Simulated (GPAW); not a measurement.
# TeAs (Fm-3m) in GPAW: single point with r2SCAN

Aim: the single point of TeAs with r2SCAN.

Everything below comes from runs of GPAW 26.7.0. Logs are shortened: lines on timing, memory, paths and dates and some standing lists are left out, and cuts for length are marked. The log counts tension as positive stress, the text compression.

## 1. The structure

It takes space group Fm-3m (No. 225, cubic). The conventional cell has a = 5.935 Å, b = 5.935 Å, c = 5.935 Å, α = 90.00°, β = 90.00°, γ = 90.00°. Te (site symmetry m-3m) has 6 As at 2.97 Å as nearest neighbours. As (site symmetry m-3m) is surrounded by 6 Te at 2.97 Å.

The cell comes from a database or a generator and needn't be the stable form of this composition.

## 2. Single point, r2SCAN

run.py reads:

```python
from ase.dft.bandgap import bandgap
from ase.io import read, write
from ase.units import GPa
from gpaw import GPAW, PW

atoms = read('POSCAR')

calc = GPAW(mode=PW(450),
            xc='MGGA_X_R2SCAN+MGGA_C_R2SCAN',
            kpts={'size': (6, 6, 6), 'gamma': True},
            occupations={'name': 'fermi-dirac', 'width': 0.05},
            nbands=13,
            maxiter=120,
            txt='gpaw.txt')
atoms.calc = calc
energy = atoms.get_potential_energy()
forces = atoms.get_forces()
stress = atoms.get_stress()
calc.write('gs.gpw')
write('result.traj', atoms)
print(f'Energy: {energy:.6f} eV')
print('Forces (eV/A):')
print(forces.round(4))
print('Stress (GPa):', (stress / GPa).round(3))
print('Fermi level:', round(calc.get_fermi_level(), 4), 'eV')
print(f'Gap: {bandgap(calc)[0]:.4f} eV, direct: {bandgap(calc, direct=True)[0]:.4f} eV')
```

POSCAR reads:

```
TeAs
1.0
    0.0000000000      2.9676670000      2.9676670000
    2.9676670000      0.0000000000      2.9676670000
    2.9676670000      2.9676670000      0.0000000000
Te As
1 1
Direct
    0.5000000000      0.5000000000      0.5000000000
    0.0000000000      0.0000000000      0.0000000000
```

Potentials or basis: GPAW PAW data sets (gpaw-data 1.2.1), pw.

The run is started by

```console
$ OMP_NUM_THREADS=1 python run.py
```

gpaw.txt:

```text
__  _  _
 | _ |_)|_||  |
 |__||  | ||/\| - 26.7.0

Input parameters:
  mode=PW(ecut=450.00000000000006),
  kpts=MonkhorstPack(size=(6, 6, 6), gamma=True),
  maxiter=120,
  nbands=13,
  occupations=Occupations(name='fermi-dirac', width=0.05),
  xc=XC(name='MGGA_X_R2SCAN+MGGA_C_R2SCAN')

Diagonalizing LCAO Hamiltonian
Converting LCAO to pw mode

                Te

       As

Atoms  # Å, Bohr magnetons
|   | symbol |        x |        y |        z |    initial magnetic moments |
|---|--------|----------|----------|----------|-----------------------------|
| 0 |     Te | 2.967667 | 2.967667 | 2.967667 | ( 0.0000,  0.0000,  0.0000) |
| 1 |     As | 0.000000 | 0.000000 | 0.000000 | ( 0.0000,  0.0000,  0.0000) |

Unit cell  # Å
| periodic |        x |        y |        z |  lengths |    angles |
|----------|----------|----------|----------|----------|-----------|
|      yes | 0.000000 | 2.967667 | 2.967667 | 4.196915 | 60.000000 |
|      yes | 2.967667 | 0.000000 | 2.967667 | 4.196915 | 60.000000 |
|      yes | 2.967667 | 2.967667 | 0.000000 | 4.196915 | 60.000000 |

Number of symmetries: 48
Symmetry operations  # r_c * U_cc + t_c -> r_c
|    | kind |            matrix            |
|----|------|------------------------------|
|  0 |  σ   |  1, 0, 0,  1, 0,-1,  1,-1, 0 |
|  1 |  C2  |  1, 0, 0,  1,-1, 0,  1, 0,-1 |
|  2 |  E   |  1, 0, 0,  0, 1, 0,  0, 0, 1 |
|  3 |  σ   |  1, 0, 0,  0, 0, 1,  0, 1, 0 |
|  4 |  C4  |  1, 0,-1,  1, 0, 0,  1,-1, 0 |
|  5 |  S6  |  1, 0,-1,  1,-1, 0,  1, 0, 0 |
|  6 |  σ   |  1, 0,-1,  0, 1,-1,  0, 0,-1 |
|  7 |  C3  |  1, 0,-1,  0, 0,-1,  0, 1,-1 |
|  8 |  S6  |  1,-1, 0,  1, 0, 0,  1, 0,-1 |
|  9 |  C4  |  1,-1, 0,  1, 0,-1,  1, 0, 0 |
| 10 |  C3  |  1,-1, 0,  0,-1, 1,  0,-1, 0 |
| 11 |  σ   |  1,-1, 0,  0,-1, 0,  0,-1, 1 |
| 12 |  σ   |  0, 1, 0,  1, 0, 0,  0, 0, 1 |
| 13 |  C4  |  0, 1, 0,  0, 1,-1, -1, 1, 0 |
| 14 |  C3  |  0, 1, 0,  0, 0, 1,  1, 0, 0 |
| 15 |  S6  |  0, 1, 0, -1, 1, 0,  0, 1,-1 |
| 16 |  C2  |  0, 1,-1,  1, 0,-1,  0, 0,-1 |
| 17 |  σ   |  0, 1,-1,  0, 1, 0, -1, 1, 0 |
| 18 |  S4  |  0, 1,-1,  0, 0,-1,  1, 0,-1 |
| 19 |  C4  |  0, 1,-1, -1, 1, 0,  0, 1, 0 |
| 20 |  C3  |  0, 0, 1,  1, 0, 0,  0, 1, 0 |
| 21 |  σ   |  0, 0, 1,  0, 1, 0,  1, 0, 0 |
| 22 |  S6  |  0, 0, 1,  0,-1, 1, -1, 0, 1 |
| 23 |  C4  |  0, 0, 1, -1, 0, 1,  0,-1, 1 |
| 24 |  S4  |  0, 0,-1,  1, 0,-1,  0, 1,-1 |
| 25 |  C3  |  0, 0,-1,  0, 1,-1,  1, 0,-1 |
| 26 |  C2  |  0, 0,-1,  0,-1, 0, -1, 0, 0 |
| 27 |  S6  |  0, 0,-1, -1, 0, 0,  0,-1, 0 |
| 28 |  S4  |  0,-1, 1,  1,-1, 0,  0,-1, 0 |
| 29 |  C4  |  0,-1, 1,  0, 0, 1, -1, 0, 1 |
| 30 |  C2  |  0,-1, 1,  0,-1, 0,  1,-1, 0 |
| 31 |  σ   |  0,-1, 1, -1, 0, 1,  0, 0, 1 |
| 32 |  C3  |  0,-1, 0,  1,-1, 0,  0,-1, 1 |
| 33 |  S6  |  0,-1, 0,  0, 0,-1, -1, 0, 0 |
| 34 |  S4  |  0,-1, 0,  0,-1, 1,  1,-1, 0 |
| 35 |  C2  |  0,-1, 0, -1, 0, 0,  0, 0,-1 |
| 36 |  C2  | -1, 1, 0,  0, 1, 0,  0, 1,-1 |
| 37 |  S6  | -1, 1, 0,  0, 1,-1,  0, 1, 0 |
| 38 |  S4  | -1, 1, 0, -1, 0, 1, -1, 0, 0 |
| 39 |  C3  | -1, 1, 0, -1, 0, 0, -1, 0, 1 |
| 40 |  S6  | -1, 0, 1,  0, 0, 1,  0,-1, 1 |
| 41 |  C2  | -1, 0, 1,  0,-1, 1,  0, 0, 1 |
| 42 |  C3  | -1, 0, 1, -1, 1, 0, -1, 0, 0 |
| 43 |  S4  | -1, 0, 1, -1, 0, 0, -1, 1, 0 |
| 44 |  C2  | -1, 0, 0,  0, 0,-1,  0,-1, 0 |
| 45 |  i   | -1, 0, 0,  0,-1, 0,  0, 0,-1 |
| 46 |  σ   | -1, 0, 0, -1, 1, 0, -1, 0, 1 |
| 47 |  C2  | -1, 0, 0, -1, 0, 1, -1, 1, 0 |

BZ-sampling:
  Number of BZ points: 216
  Number of IBZ points: 16

  Monkhorst-Pack size: [6, 6, 6]
  Monkhorst-Pack shift: [0.08333333333333333, 0.08333333333333333, 0.08333333333333333]

K-points  # in reciprocal-cell coordinates
|     |                                coordinates |     weight |
|-----|--------------------------------------------|------------|
|   0 | (  0.00000000,   0.00000000,   0.00000000) | 0.00462963 |
|   1 | (  0.16666667,   0.16666667,   0.00000000) | 0.02777778 |
|   2 | (  0.16666667,   0.16666667,   0.16666667) | 0.03703704 |
|   3 | (  0.33333333,   0.16666667,   0.16666667) | 0.05555556 |
|   4 | (  0.33333333,   0.33333333,  -0.33333333) | 0.05555556 |
|   5 | (  0.33333333,   0.33333333,   0.00000000) | 0.02777778 |
|   6 | (  0.33333333,   0.33333333,   0.16666667) | 0.11111111 |
|   7 | (  0.33333333,   0.33333333,   0.33333333) | 0.03703704 |
|   8 | (  0.50000000,   0.33333333,  -0.33333333) | 0.11111111 |
|   9 | (  0.50000000,   0.33333333,  -0.16666667) | 0.05555556 |
| ... |                                            |            |
|  15 | (  0.50000000,   0.50000000,   0.50000000) | 0.01851852 |

Plane wave coefficients: 1158
Cutoff: 450.00000000000006 eV

Spin-components: 1 (collinear spins)
Bands:           13
Projectors:      10
Spin-degeneracy: 2
Datatype:        complex128

Parallelization:
  kpt:    1
  domain: 1
  band:   1

Density:
  Valence electrons: 11.0
  Components: 1
  Grid points: [21 21 21]
  Charge: 0.0  # |e|

Potential:
  Grid points: [21 21 21]

species:
  Te:
    name:    Tellurium
    Z:       52.0
    valence: 6
    core:    46
    charge:  0.0  # [|e|]
    compensation charges:
      type: gauss
      rc: 0.36  # [Å]
      lmax: 2
    cutoffs:
      filter: 2.09  # [Å]
      core: 3.17  # [Å]
    projectors
    | kind |    occ | energy [eV] | rcut [Å] |
    |------|--------|-------------|----------|
    |   5s |  2.000 |     -15.089 |    1.180 |
    |   5p |  4.000 |      -5.955 |    1.196 |
    |    s |        |      12.123 |    1.180 |
    |    p |        |      21.256 |    1.196 |
    |    d |        |       0.000 |    1.238 |

    Using partial waves for Te as LCAO basis

  As:
    name:    Arsenic
    Z:       33.0
    valence: 5
    core:    28
    charge:  0.0  # [|e|]
    compensation charges:
      type: gauss
      rc: 0.33  # [Å]
      lmax: 2
    cutoffs:
      filter: 1.87  # [Å]
      core: 2.96  # [Å]
    projectors
    | kind |    occ | energy [eV] | rcut [Å] |
    |------|--------|-------------|----------|
    |   4s |  2.000 |     -14.487 |    1.058 |
    |   4p |  3.000 |      -5.196 |    1.058 |
    |    s |        |      12.725 |    1.058 |
    |    p |        |      22.016 |    1.058 |
    |    d |        |       0.000 |    1.058 |

    Using partial waves for As as LCAO basis

Reference energy: -246293.657034  # eV

eigensolver:
  PPCG
  Converge bands: occupied
  niter=2

density mixing:
  MSR1-Mixer
  Pratt-step length: 0.05
  Maximum mixing coefficient: 0.75
  Old densities: 10
  SVD Regularization: 0.005
  Good broyden scale: 1.0
  Trust region scale: 1.0
  Backstep threshold: 4.0
  History deletion threshold: 6.0
  Fourier metric: weight=20.0, sigma=0.015

occupation numbers:
  Fermi-Dirac:
    width: 0.0500  # eV

poisson solver:
  ecut: 3600.0000000000005  # eV

xc functional:
  name: MGGA_X_R2SCAN+MGGA_C_R2SCAN with 2 nearest neighbor stencil

convergence criteria:
- Maximum [total energy] change in last 3 cyles: 0.0005 eV / valence electron
- Maximum integral of absolute [dens]ity change: 0.0001 electrons / valence electron
- Maximum integral of absolute [eigenst]ate change: 4e-08 eV^2 / valence electron
maximum number of iterations: 120

SCF iterations
|iter     | |      energy | eigst |  dens |
|---------|-|-------------|-------|-------|
|iter:   1| |  -33.159888 | -0.52 |       |
|iter:   2| |  -31.239975 | -1.65 | -1.31 |
|iter:   3| |  -31.256258 | -2.38 | -1.30 |
|iter:   4| |  -31.245762 | -3.51 | -1.42 |
|iter:   5| |  -31.256746 | -3.67 | -1.47 |
|iter:   6| |  -31.258020 | -4.40 | -1.95 |
|iter:   7| |  -31.258324c| -4.63 | -2.38 |
|iter:   8| |  -31.258328c| -6.07 | -3.78 |
|iter:   9| |  -31.258328c| -6.87 | -4.25c|
|iter:  10| |  -31.258329c| -7.85c| -4.69c|

Converged in 10 steps
Energy contributions relative to reference atoms: (reference = -246293.657034)

Energy contributions:
  Kinetic:          -0.921533
  Coulomb:           0.727159
  Zero:             -0.254708
  External:          0.000000
  Xc:              -30.807418
  Entropy:          -0.003655
  Spinorbit:         0.000000
  ----------------------------
  Free energy:     -31.260156
  Extrapolated:    -31.258329

dipole moment: (-19.724525, -19.724525, -19.724525)  # |e|*Ang

Fermi level: 6.806
Eigenvalues  # (at kpt = [0.000, 0.000, 0.000])
| band index |      eig [eV] | occ [0-2] |
|------------|---------------|-----------|
|          0 |        -8.070 |     2.000 |
|          1 |        -0.359 |     2.000 |
|          2 |         3.969 |     2.000 |
|          3 |         3.969 |     2.000 |
|          4 |         3.969 |     2.000 |
|          5 |         9.208 |     0.000 |
|          6 |         9.208 |     0.000 |
|          7 |         9.208 |     0.000 |
|          8 |        12.194 |     0.000 |
|          9 |        12.194 |     0.000 |
|         10 |        12.194 |     0.000 |
|         11 |        14.231 |     0.000 |
|         12 |        14.231 |     0.000 |

No gap
No difference between direct/indirect transitions

Forces  # eV/Ang
|       x |       y |        z |
|---------|---------|----------|
| 0.00000 | 0.00000 | -0.00000 |  # Te   0
| 0.00000 | 0.00000 |  0.00000 |  # As   1

Stress tensor  # eV/Ang^3
|         x |         y |         z |
|-----------|-----------|-----------|
|  0.013567 | -0.000000 | -0.000000 |
| -0.000000 |  0.013567 | -0.000000 |
| -0.000000 | -0.000000 |  0.013567 |

# Writing to gs.gpw (mode='')
```

Run time: 11 s. Hardware: 1 thread of Intel Xeon 6975P-C (Granite Rapids), shared host; peak memory 0.22 GiB.

What came out:

```
Free energy            : -31.2602 eV
Pressure               : -2.2 GPa
Band gap on the k mesh : none (metal or under the smearing width)
```

Levels at points of the mesh, in eV from the Fermi level:
| k point | band 3 | band 4 | band 5 | band 6 | band 7 | band 8 |
| --- | --- | --- | --- | --- | --- | --- |
| (0.00, 0.00, 0.00) | -2.84 | -2.84 | -2.84 | 2.40 | 2.40 | 2.40 |
| (0.50, 0.50, 0.00) | -6.76 | -4.72 | -4.72 | 2.52 | 4.23 | 4.23 |
| (0.50, 0.50, 0.50) | -1.86 | -1.86 | -1.37 | -1.37 | -1.24 | -0.43 |

Caveat: the cutoff is short for stress and forces, so pressures can be off by a GPa or more; the PAW data sets were made with another functional, which shifts forces and pressure a little. Spin-orbit coupling is left out, which matters for the levels of Te.
